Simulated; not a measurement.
# C₅H₇F₂GaO₂: one molecule under many settings

Aim: run C₅H₇F₂GaO₂ under a spread of inputs, and see what each costs and gives.

Method: the settings change from run to run; program: unnamed code, Gaussian basis.

### 1 The molecule

An earlier PBE0-D4 in a triple-zeta def2 set relaxation fixed the geometry.

SMILES `CC1=CC(C)=[O+][Ga-]([F])([F])[O]1`, 17 atoms, charge 0, spin multiplicity 1.

Atoms are counted from 1 here; the program's logs count them from 0.

Bond lengths: C1–C2 1.490 Å, C1–H11 1.093 Å, C1–H12 1.088 Å, C1–H13 1.093 Å, C2–C3 1.395 Å, C2–O10 1.277 Å, C3–C4 1.395 Å, C3–H14 1.080 Å, C4–C5 1.490 Å, C4–O6 1.277 Å, C5–H15 1.093 Å, C5–H16 1.088 Å, C5–H17 1.093 Å, O6–Ga7 1.883 Å, Ga7–F8 1.747 Å, Ga7–F9 1.747 Å, Ga7–O10 1.883 Å. Angles: C2–C1–H11 108.9°, C2–C1–H12 112.5°, C2–C1–H13 108.9°, H11–C1–H12 109.7°, H11–C1–H13 106.9°, H12–C1–H13 109.7°, C1–C2–C3 120.2°, C1–C2–O10 114.7°, C3–C2–O10 125.1°, C2–C3–C4 125.3°, C2–C3–H14 117.4°, C4–C3–H14 117.4°, C3–C4–C5 120.2°, C3–C4–O6 125.1°, C5–C4–O6 114.7°, C4–C5–H15 108.9°, C4–C5–H16 112.5°, C4–C5–H17 108.9° and more.

### 2 HSE06/cc-pVDZ

Set apart from the defaults: coordinates scaled by 1.05, D4 dispersion.

The input, in.yaml:

```yaml
crystal:
  periodic: [false, false, false]
  atoms:
    - {symbol: C, position_ang: [1.585477, -2.186044, -0.711025]}
    - {symbol: C, position_ang: [0.989033, -0.818581, -0.238291]}
    - {symbol: C, position_ang: [-0.459731, -0.602815, -0.253116]}
    - {symbol: C, position_ang: [-1.136225, 0.628014, 0.162937]}
    - {symbol: C, position_ang: [-2.696565, 0.728805, 0.097049]}
    - {symbol: O, position_ang: [-0.522290, 1.730651, 0.616371]}
    - {symbol: Ga, position_ang: [1.439286, 1.893140, 0.806542]}
    - {symbol: F, position_ang: [1.885671, 2.057332, 2.578341]}
    - {symbol: F, position_ang: [2.079403, 3.157007, -0.358952]}
    - {symbol: O, position_ang: [1.899500, 0.082308, 0.158890]}
    - {symbol: H, position_ang: [2.311166, -1.995018, -1.578916]}
    - {symbol: H, position_ang: [0.778197, -2.924626, -1.039244]}
    - {symbol: H, position_ang: [2.200122, -2.639517, 0.145041]}
    - {symbol: H, position_ang: [-1.110281, -1.457943, -0.615926]}
    - {symbol: H, position_ang: [-2.983915, 1.608659, -0.580926]}
    - {symbol: H, position_ang: [-3.180266, -0.230532, -0.291089]}
    - {symbol: H, position_ang: [-3.098425, 0.968741, 1.144526]}
basis:
  gaussian: {orbitals: cc-pVDZ}
hamiltonian: {xc: {name: HSE06}, dispersion: d4}
```

Command:

```
$ dft run in.yaml --threads 4 --pin off --events-out ev --progress --plain --max-ram 46080MiB --backend cpu
```

The program printed:

```text
Functional definition: HSE06
  name "HSE06"
  cite "Heyd, Scuseria & Ernzerhof, J. Chem. Phys. 118, 8207 (2003) doi:10.1063/1.1564060"
  cite "Krukau, Vydrov, Izmaylov & Scuseria, J. Chem. Phys. 125, 224106 (2006) doi:10.1063/1.2404663"
  cite "Heyd & Scuseria, J. Chem. Phys. 120, 7274 (2004) doi:10.1063/1.1668634"
  cite "Ernzerhof & Perdew, J. Chem. Phys. 109, 3313 (1998) doi:10.1063/1.476928"
  cite "Perdew, Burke & Ernzerhof, Phys. Rev. Lett. 77, 3865 (1996) doi:10.1103/PhysRevLett.77.3865"
  parent pbe
  parameter a = 0.25
  parameter omega = 0.11/bohr
  # The whole range is PBE's own exchange, as in plane waves. The composition of these papers is wPBEh.
  exchange = pbe_x - a*pbe_x_sr(omega) + a*exact_x_sr(omega)
  correlation = pbe_c
1801 factors; integrals over basis functions are off by at most 1.0e-3 eV
142 factors; integrals over basis functions are off by at most 2.5e-7 eV
mean field evaluation 1: about -67172.8273 eV, gradient 7.8e1 eV
mean field evaluation 2: about -67158.4383 eV, gradient 1.2e2 eV
mean field evaluation 4: about -67184.4427 eV, gradient 4.1e0 eV
mean field evaluation 8: about -67184.8319 eV, gradient 9.7e-1 eV
mean field evaluation 16: about -67184.8343 eV, gradient 1.0e-3 eV
mean field -67184.83432741 eV, -2468.9971220160 hartree, gradient 4.4e-5 eV, S^2 0.000000; 0 other end points of the search recorded, 0 dependent functions left out
reference -67184.83438686 eV, -2468.9971242008 hartree; 51, 51 occupied and 137, 137 virtual orbitals, 1801 factors
Total energy: -67185.19527258 eV, -2469.0103865065 hartree
```

Run time: 6 s. Hardware: 4 threads of AMD EPYC 7R13, shared host.

### 3 BHLYP/aug-pcseg-2

Set apart from the defaults: atoms shaken by 0.03 Å, the search for lower states set to full.

The input, in.yaml:

```yaml
crystal:
  periodic: [false, false, false]
  atoms:
    - {symbol: C, position_ang: [1.488734, -2.086526, -0.677524]}
    - {symbol: C, position_ang: [0.952202, -0.761797, -0.229064]}
    - {symbol: C, position_ang: [-0.447906, -0.621329, -0.266833]}
    - {symbol: C, position_ang: [-1.076155, 0.655280, 0.148407]}
    - {symbol: C, position_ang: [-2.591788, 0.729983, 0.043976]}
    - {symbol: O, position_ang: [-0.447688, 1.634603, 0.566779]}
    - {symbol: Ga, position_ang: [1.392653, 1.738741, 0.768520]}
    - {symbol: F, position_ang: [1.784452, 1.940280, 2.488714]}
    - {symbol: F, position_ang: [2.005139, 2.991407, -0.346080]}
    - {symbol: O, position_ang: [1.755546, 0.078240, 0.149533]}
    - {symbol: H, position_ang: [2.160481, -1.923824, -1.515900]}
    - {symbol: H, position_ang: [0.716420, -2.737712, -0.983999]}
    - {symbol: H, position_ang: [2.101394, -2.502695, 0.147803]}
    - {symbol: H, position_ang: [-1.079771, -1.422218, -0.596680]}
    - {symbol: H, position_ang: [-2.829380, 1.593689, -0.545909]}
    - {symbol: H, position_ang: [-3.010216, -0.230762, -0.265938]}
    - {symbol: H, position_ang: [-2.977265, 0.861042, 1.133237]}
basis:
  gaussian: {orbitals: aug-pcseg-2}
hamiltonian: {xc: {name: BHLYP}}
scf: {lower_state_search: full}
output: {forces: true}
```

Command:

```
$ dft run in.yaml --threads 4 --pin off --events-out ev --progress --plain --max-ram 46080MiB --backend cuda --devices 0, --max-vram 37GiB
```

The program printed, shortened:

```text
Functional definition: BHLYP
  name "BHLYP"
  cite "Becke, J. Chem. Phys. 98, 1372 (1993) doi:10.1063/1.464304"
  cite "Becke, Phys. Rev. A 38, 3098 (1988) doi:10.1103/PhysRevA.38.3098"
  cite "Lee, Yang & Parr, Phys. Rev. B 37, 785 (1988) doi:10.1103/PhysRevB.37.785"
[...]
2975 factors; their error is unknown
[...]
mean field -67207.81224369 eV, -2469.8415448642 hartree, gradient 2.3e-5 eV, S^2 0.000000; 0 other end points of the search recorded, 0 dependent functions left out
[...]
reference -67207.81252531 eV, -2469.8415552136 hartree; 51, 51 occupied and 583, 583 virtual orbitals, 2975 factors
Total energy: -67207.81252531 eV, -2469.8415552136 hartree
Atom 0 at     1.488734    -2.086526    -0.677524 Å, force     1.471459     0.677443     0.667060 eV/Å
Atom 1 at     0.952202    -0.761797    -0.229064 Å, force    -3.538346    -3.083071    -1.233695 eV/Å
[...]
Atom 7 at     1.784452     1.940280     2.488714 Å, force    -0.189154    -0.158808    -0.991866 eV/Å
Atom 8 at     2.005139     2.991407    -0.346080 Å, force    -0.356223    -0.840631     0.746269 eV/Å
Atom 9 at     1.755546     0.078240     0.149533 Å, force     2.464953     1.326032     0.652927 eV/Å
Atom 10 at     2.160481    -1.923824    -1.515900 Å, force     0.015168    -0.012069     0.088506 eV/Å
Atom 11 at     0.716420    -2.737712    -0.983999 Å, force    -0.535477    -0.628627    -0.045585 eV/Å
Atom 12 at     2.101394    -2.502695     0.147803 Å, force    -0.538407     0.116167    -0.658184 eV/Å
Atom 13 at    -1.079771    -1.422218    -0.596680 Å, force     0.173806     0.158108     0.019329 eV/Å
Atom 14 at    -2.829380     1.593689    -0.545909 Å, force    -0.506907     0.029063    -0.177382 eV/Å
Atom 15 at    -3.010216    -0.230762    -0.265938 Å, force     0.165217     0.720180    -0.407597 eV/Å
Atom 16 at    -2.977265     0.861042     1.133237 Å, force     0.634110     0.165538    -2.032059 eV/Å
Dipole moment:    -0.902291    -1.142228    -0.473729 e Å
```

It took 5.5 s on 1 × H100 (card shared with other runs) with 4 threads of AMD EPYC 7R13, shared host; peak host memory 1.5 GiB.

Largest force 4.853 eV/Å, dipole 7.35 D.

### 4 wB97M-V/pcseg-2

This run has atoms shaken by 0.08 Å, density fitting with cc-pVTZ-jkfit.

The input, in.yaml:

```yaml
crystal:
  periodic: [false, false, false]
  atoms:
    - {symbol: C, position_ang: [1.543272, -2.054423, -0.611624]}
    - {symbol: C, position_ang: [0.843472, -0.896794, -0.060480]}
    - {symbol: C, position_ang: [-0.493666, -0.534550, -0.232283]}
    - {symbol: C, position_ang: [-0.940431, 0.726378, 0.143809]}
    - {symbol: C, position_ang: [-2.572591, 0.687556, 0.175457]}
    - {symbol: O, position_ang: [-0.533651, 1.609907, 0.604207]}
    - {symbol: Ga, position_ang: [1.323415, 1.761658, 0.626727]}
    - {symbol: F, position_ang: [1.745493, 1.888358, 2.382048]}
    - {symbol: F, position_ang: [1.946788, 2.926981, -0.326306]}
    - {symbol: O, position_ang: [1.820019, 0.130907, 0.314829]}
    - {symbol: H, position_ang: [2.232288, -1.926265, -1.292614]}
    - {symbol: H, position_ang: [0.812785, -2.843057, -0.895183]}
    - {symbol: H, position_ang: [2.179473, -2.514709, -0.003755]}
    - {symbol: H, position_ang: [-1.193483, -1.371282, -0.496731]}
    - {symbol: H, position_ang: [-2.753321, 1.489440, -0.548078]}
    - {symbol: H, position_ang: [-2.973855, -0.232129, -0.190007]}
    - {symbol: H, position_ang: [-2.917990, 0.958727, 1.020131]}
basis:
  gaussian: {orbitals: pcseg-2, fitting: {mean_field: cc-pVTZ-jkfit}}
hamiltonian: {xc: {name: wB97M-V}}
```

Launched as before.

The program printed, shortened:

```text
Functional definition: wB97M-V
  name "wB97M-V"
  cite "Mardirossian & Head-Gordon, J. Chem. Phys. 144, 214110 (2016) doi:10.1063/1.4952647"
  cite "Becke, J. Chem. Phys. 107, 8554 (1997) doi:10.1063/1.475007"
  cite "Vydrov & Van Voorhis, J. Chem. Phys. 133, 244103 (2010) doi:10.1063/1.3521275"
  # Of w^i u^j: cxij and so on, Table III.
[...]
  gx(w, u) = 1 - cx + cx01*u + cx10*w
  gss(w, u) = css00 + css04*u^4 + css10*w + css20*w^2 + css43*w^4*u^3
  gos(w, u) = cos00 + cos10*w + (cos20 + cos21*u)*w^2 + (cos60 + cos61*u)*w^6
[...]
      + integral(e_c_pw_mod_opposite_spin*gos(b97_w_opposite, b97_u_opposite)) + vv10(b, c)
1128 factors; integrals over basis functions are off by at most 7.4e-1 eV
1128 factors; integrals over basis functions are off by at most 4.6e-6 eV
[...]
mean field -67203.71581079 eV, -2469.6910037319 hartree, gradient 6.3e-5 eV, S^2 0.000000; 0 other end points of the search recorded, 0 dependent functions left out
reference -67203.71589778 eV, -2469.6910069286 hartree; 51, 51 occupied and 360, 360 virtual orbitals, 1128 factors
Total energy: -67203.71589778 eV, -2469.6910069286 hartree
```

Wall time 3.1 s (1 × H100 (card shared with other runs) with 4 threads of AMD EPYC 7R13, shared host).

### 5 BHLYP/6-31G*

This run has charge +1, multiplicity 2, a point charge of 0.50 e beside it.

The input, in.yaml:

```yaml
crystal:
  periodic: [false, false, false]
  atoms:
    - {symbol: C, position_ang: [1.509978, -2.081947, -0.677167]}
    - {symbol: C, position_ang: [0.941936, -0.779601, -0.226944]}
    - {symbol: C, position_ang: [-0.437839, -0.574110, -0.241063]}
    - {symbol: C, position_ang: [-1.082119, 0.598108, 0.155178]}
    - {symbol: C, position_ang: [-2.568157, 0.694100, 0.092427]}
    - {symbol: O, position_ang: [-0.497419, 1.648239, 0.587020]}
    - {symbol: Ga, position_ang: [1.370748, 1.802991, 0.768135]}
    - {symbol: F, position_ang: [1.795877, 1.959363, 2.455563]}
    - {symbol: F, position_ang: [1.980384, 3.006673, -0.341859]}
    - {symbol: O, position_ang: [1.809047, 0.078389, 0.151323]}
    - {symbol: H, position_ang: [2.201110, -1.900017, -1.503729]}
    - {symbol: H, position_ang: [0.741140, -2.785358, -0.989756]}
    - {symbol: H, position_ang: [2.095354, -2.513825, 0.138134]}
    - {symbol: H, position_ang: [-1.057410, -1.388517, -0.586597]}
    - {symbol: H, position_ang: [-2.841824, 1.532056, -0.553263]}
    - {symbol: H, position_ang: [-3.028824, -0.219554, -0.277228]}
    - {symbol: H, position_ang: [-2.950881, 0.922610, 1.090025]}
basis:
  gaussian: {orbitals: "6-31G*", point_charges: [{charge: 0.50, position_ang: [6.595, -0.091, -0.416]}]}
total_charge: 1
magnetization: {spin_polarized: true, initial_magnetization: 1}
hamiltonian: {xc: {name: BHLYP}}
output: {forces: true}
```

Command:

```
$ dft run in.yaml --threads 4 --pin off --events-out ev --progress --plain --max-ram 46080MiB --backend cpu
```

The program printed, shortened:

```text
Functional definition: BHLYP
  name "BHLYP"
  cite "Becke, J. Chem. Phys. 98, 1372 (1993) doi:10.1063/1.464304"
  cite "Becke, Phys. Rev. A 38, 3098 (1988) doi:10.1103/PhysRevA.38.3098"
  cite "Lee, Yang & Parr, Phys. Rev. B 37, 785 (1988) doi:10.1103/PhysRevB.37.785"
[...]
1759 factors; integrals over basis functions are off by at most 1.4e-3 eV
[...]
mean field -67183.08297560 eV, -2468.9327610241 hartree, gradient 7.3e-5 eV, S^2 0.779347; 0 other end points of the search recorded, 0 dependent functions left out
[...]
reference -67183.08319539 eV, -2468.9327691014 hartree; 51, 50 occupied and 133, 134 virtual orbitals, 1759 factors
Total energy: -67183.08319539 eV, -2468.9327691014 hartree
Atom 0 at     1.509978    -2.081947    -0.677167 Å, force    -0.283314    -0.096952    -0.053995 eV/Å
[...]
Atom 7 at     1.795877     1.959363     2.455563 Å, force    -0.349306    -0.405644    -0.967208 eV/Å
Atom 8 at     1.980384     3.006673    -0.341859 Å, force    -0.418527    -0.917814     0.383979 eV/Å
Atom 9 at     1.809047     0.078389     0.151323 Å, force    -1.893612    -1.506460    -0.708746 eV/Å
Atom 10 at     2.201110    -1.900017    -1.503729 Å, force    -0.121605    -0.008408     0.090029 eV/Å
Atom 11 at     0.741140    -2.785358    -0.989756 Å, force     0.195144     0.061237     0.033937 eV/Å
Atom 12 at     2.095354    -2.513825     0.138134 Å, force    -0.102436     0.058199    -0.077612 eV/Å
Atom 13 at    -1.057410    -1.388517    -0.586597 Å, force     0.076127     0.104899     0.044523 eV/Å
Atom 14 at    -2.841824     1.532056    -0.553263 Å, force     0.048442    -0.075243     0.088232 eV/Å
Atom 15 at    -3.028824    -0.219554    -0.277228 Å, force     0.010982     0.179983     0.068148 eV/Å
Atom 16 at    -2.950881     0.922610     1.090025 Å, force     0.062037    -0.002567    -0.109710 eV/Å
Dipole moment:    -1.671141    -2.023339    -0.855155 e Å
```

It took 12 s on 4 threads of AMD EPYC 7R13, shared host.

Largest force 4.719 eV/Å, ⟨S²⟩ 0.779.

### 6 PBE0/def2-TZVPD

This run has unrestricted orbitals.

Changes to in.yaml since step 5:

```diff
@@ -21,6 +21,5 @@
 basis:
-  gaussian: {orbitals: "6-31G*", point_charges: [{charge: 0.50, position_ang: [6.595, -0.091, -0.416]}]}
-total_charge: 1
-magnetization: {spin_polarized: true, initial_magnetization: 1}
-hamiltonian: {xc: {name: BHLYP}}
+  gaussian: {orbitals: def2-TZVPD}
+magnetization: {spin_polarized: true, initial_magnetization: 0}
+hamiltonian: {xc: {name: PBE0}}
 output: {forces: true}
```

Command:

```
$ dft run in.yaml --threads 4 --pin off --events-out ev --progress --plain --max-ram 46080MiB --backend cuda --devices 0, --max-vram 37GiB
```

The program printed, shortened:

```text
Functional definition: PBE0
  name "PBE0"
  cite "Adamo & Barone, J. Chem. Phys. 110, 6158 (1999) doi:10.1063/1.478522"
  cite "Perdew, Burke & Ernzerhof, Phys. Rev. Lett. 77, 3865 (1996) doi:10.1103/PhysRevLett.77.3865"
  parent pbe
[...]
2413 factors; their error is unknown
[...]
mean field -67192.91829277 eV, -2469.2942022634 hartree, gradient 8.2e-6 eV, S^2 0.000000; 0 other end points of the search recorded, 0 dependent functions left out
[...]
reference -67192.91834785 eV, -2469.2942042877 hartree; 51, 51 occupied and 411, 411 virtual orbitals, 2413 factors
Total energy: -67192.91834785 eV, -2469.2942042877 hartree
Atom 0 at     1.509978    -2.081947    -0.677167 Å, force     0.002653    -0.012759    -0.004633 eV/Å
Atom 1 at     0.941936    -0.779601    -0.226944 Å, force     0.004625    -0.025969    -0.010331 eV/Å
[...]
Atom 7 at     1.795877     1.959363     2.455563 Å, force     0.007551     0.006891     0.014921 eV/Å
Atom 8 at     1.980384     3.006673    -0.341859 Å, force     0.008900     0.014740    -0.005836 eV/Å
Atom 9 at     1.809047     0.078389     0.151323 Å, force     0.015126     0.024719     0.010568 eV/Å
Atom 10 at     2.201110    -1.900017    -1.503729 Å, force     0.004289    -0.003812    -0.004098 eV/Å
Atom 11 at     0.741140    -2.785358    -0.989756 Å, force     0.001028    -0.004569    -0.001665 eV/Å
Atom 12 at     2.095354    -2.513825     0.138134 Å, force     0.004129    -0.006073     0.001315 eV/Å
Atom 13 at    -1.057410    -1.388517    -0.586597 Å, force    -0.003621    -0.004684    -0.002370 eV/Å
Atom 14 at    -2.841824     1.532056    -0.553263 Å, force    -0.006102     0.003379    -0.002155 eV/Å
Atom 15 at    -3.028824    -0.219554    -0.277228 Å, force    -0.004883    -0.000402    -0.000411 eV/Å
Atom 16 at    -2.950881     0.922610     1.090025 Å, force    -0.006327     0.001083     0.003020 eV/Å
Dipole moment:    -0.860847    -1.131360    -0.480618 e Å
```

It took 4.9 s on 1 × H100 (card shared with other runs) with 4 threads of AMD EPYC 7R13, shared host; peak host memory 1.3 GiB.

Largest force 0.031 eV/Å, dipole 7.21 D, ⟨S²⟩ 0.000.

### 7 MP2/STO-3G

Options: density fitting with def2-universal-jkfit.

Changes to in.yaml since step 6:

```diff
@@ -21,5 +21,4 @@
 basis:
-  gaussian: {orbitals: def2-TZVPD}
-magnetization: {spin_polarized: true, initial_magnetization: 0}
-hamiltonian: {xc: {name: PBE0}}
-output: {forces: true}
+  gaussian: {orbitals: STO-3G, fitting: {mean_field: def2-universal-jkfit}}
+hamiltonian: {xc: {name: HF}}
+correlation: {method: mp2}
```

Command:

```
$ dft run in.yaml --threads 4 --pin off --events-out ev --progress --plain --max-ram 46080MiB --backend cpu
```

The program printed:

```text
Functional definition: HF
  name "HF"
  cite "Fock, Z. Phys. 61, 126 (1930) doi:10.1007/BF01340294"
  parent pbe
  exchange = exact_x
  correlation = 0
1075 factors; integrals over basis functions are off by at most 1.6e-2 eV
mean field evaluation 1: about -66275.9157 eV, gradient 3.9e1 eV
mean field evaluation 2: about -66281.3500 eV, gradient 1.5e1 eV
mean field evaluation 4: about -66282.0833 eV, gradient 1.4e0 eV
mean field evaluation 8: about -66282.0964 eV, gradient 2.1e-6 eV
mean field -66282.09639718 eV, -2435.8221149778 hartree, gradient 2.1e-6 eV, S^2 0.000000; 0 other end points of the search recorded, 0 dependent functions left out
18 core orbitals not correlated: weight in the atoms' cores, before any rotation towards them, 1.000 or more for the frozen orbitals, at most 0.000 for the correlated occupied ones
reference -66282.09639718 eV, -2435.8221149778 hartree; 33, 33 occupied and 19, 19 virtual orbitals, 1075 factors
second order -11.86073531 eV of doubles, -0.00000000 eV of singles
Total energy: -66293.95713249 eV, -2436.2579889610 hartree
```

It took 1.2 s on 4 threads of AMD EPYC 7R13, shared host.

### 8 wB97/6-31G

Set apart from the defaults: density fitting with cc-pVTZ-jkfit, a grid of angular degree 11, high accuracy, the search for lower states set to full.

Changes to in.yaml since step 7:

```diff
@@ -21,4 +21,5 @@
 basis:
-  gaussian: {orbitals: STO-3G, fitting: {mean_field: def2-universal-jkfit}}
-hamiltonian: {xc: {name: HF}}
-correlation: {method: mp2}
+  gaussian: {orbitals: 6-31G, fitting: {mean_field: cc-pVTZ-jkfit}, final_grid: {core_spheres: 5, valence_spheres: 4, degree: 11}}
+hamiltonian: {xc: {name: wB97}}
+accuracy: high
+scf: {lower_state_search: full}
```

The command is unchanged.

The program printed, shortened:

```text
Functional definition: wB97
  name "wB97"
  cite "Chai & Head-Gordon, J. Chem. Phys. 128, 084106 (2008) doi:10.1063/1.2834918"
  cite "Becke, J. Chem. Phys. 107, 8554 (1997) doi:10.1063/1.475007"
[...]
  # The coefficients of nought are those of the uniform gas.
[...]
      + integral(e_c_pw_opposite_spin*poly(b97_u_opposite, 1, cos1, cos2, cos3, cos4))
1128 factors; integrals over basis functions are off by at most 2.4e-2 eV
1128 factors; integrals over basis functions are off by at most 1.3e-5 eV
[...]
mean field -67198.78621732 eV, -2469.5098445134 hartree, gradient 2.3e-8 eV, S^2 0.000000; 0 other end points of the search recorded, 0 dependent functions left out
reference -67198.78621666 eV, -2469.5098444891 hartree; 51, 51 occupied and 73, 73 virtual orbitals, 1128 factors
Total energy: -67198.78621666 eV, -2469.5098444891 hartree
```

Wall time 2.8 s (4 threads of AMD EPYC 7R13, shared host).

(Part 1 of 2 ends here.)
